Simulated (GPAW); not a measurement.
Here is a GPAW 26.7.0 calculation.

The input run.py:

```python
from ase import Atoms
from ase.eos import EquationOfState
from ase.io import Trajectory
from ase.units import GPa
from gpaw import GPAW, PW, setup_paths

setup_paths.insert(0, '.')

atoms = Atoms(['Cd', 'Cd', 'S'],
              cell=[[3.962670049, 0.0, 0.0],
                    [-1.9813350245, 3.4317729293, 0.0],
                    [0.0, 0.0, 5.809192]],
              scaled_positions=[[0.3333333333, 0.6666666667, 0.932717],
                                [0.6666666667, 0.3333333333, 0.578735],
                                [0.3333333333, 0.6666666667, 0.365705]],
              pbc=True)

traj = Trajectory('eos.traj', 'w')
volumes, energies = [], []
for x in [0.94, 0.96, 0.98, 1.0, 1.02, 1.04, 1.06]:
    a = atoms.copy()
    a.set_cell(atoms.cell * x**(1 / 3), scale_atoms=True)
    calc = GPAW(mode=PW(600),
                xc='PBEsol',
                kpts={'size': (8, 8, 5), 'gamma': True},
                occupations={'name': 'fermi-dirac', 'width': 0.05},
                nbands=26,
                convergence={'density': 1e-05, 'energy': 1e-05},
                maxiter=150,
                txt=f'eos-{x:.2f}.txt')
    a.calc = calc
    energies.append(a.get_potential_energy(force_consistent=True))
    volumes.append(a.get_volume())
    p = -a.get_stress()[:3].mean() / GPa
    calc.write(f'eos-{x:.2f}.gpw')
    traj.write(a)
    print(f'{x:.2f} {volumes[-1]:10.4f} A^3 {energies[-1]:14.6f} eV {p:9.3f} GPa', flush=True)

v0, e0, B = EquationOfState(volumes, energies, eos='birchmurnaghan').fit()
print(f'V0 = {v0:.4f} A^3, E0 = {e0:.6f} eV, B0 = {B / GPa:.2f} GPa')
```

Potentials or basis: PAW data sets generated in the run's folder for this functional, pw.

Run with:

```sh
$ gpaw-setup -f PBEsol Cd S
$ OMP_NUM_THREADS=1 python run.py
```

(1) What does it give for the bulk modulus at fixed shape and positions?

(2) Predict the equilibrium volume.

## Answers

(1) 53 GPa (rough).

(2) 24.48 Å³/atom (rough: see the caveat).

Caveat: the minimum lies near or beyond the end of the volumes run; the cell was scaled at fixed shape and fractional positions, which overstates the stiffness of a crystal with free parameters, most of all of layers and chains.

The PBEsol equation of state behind this (3 atoms in its input) took 7 min of wall time on one thread of Arm Neoverse V1. The host was shared with other jobs.
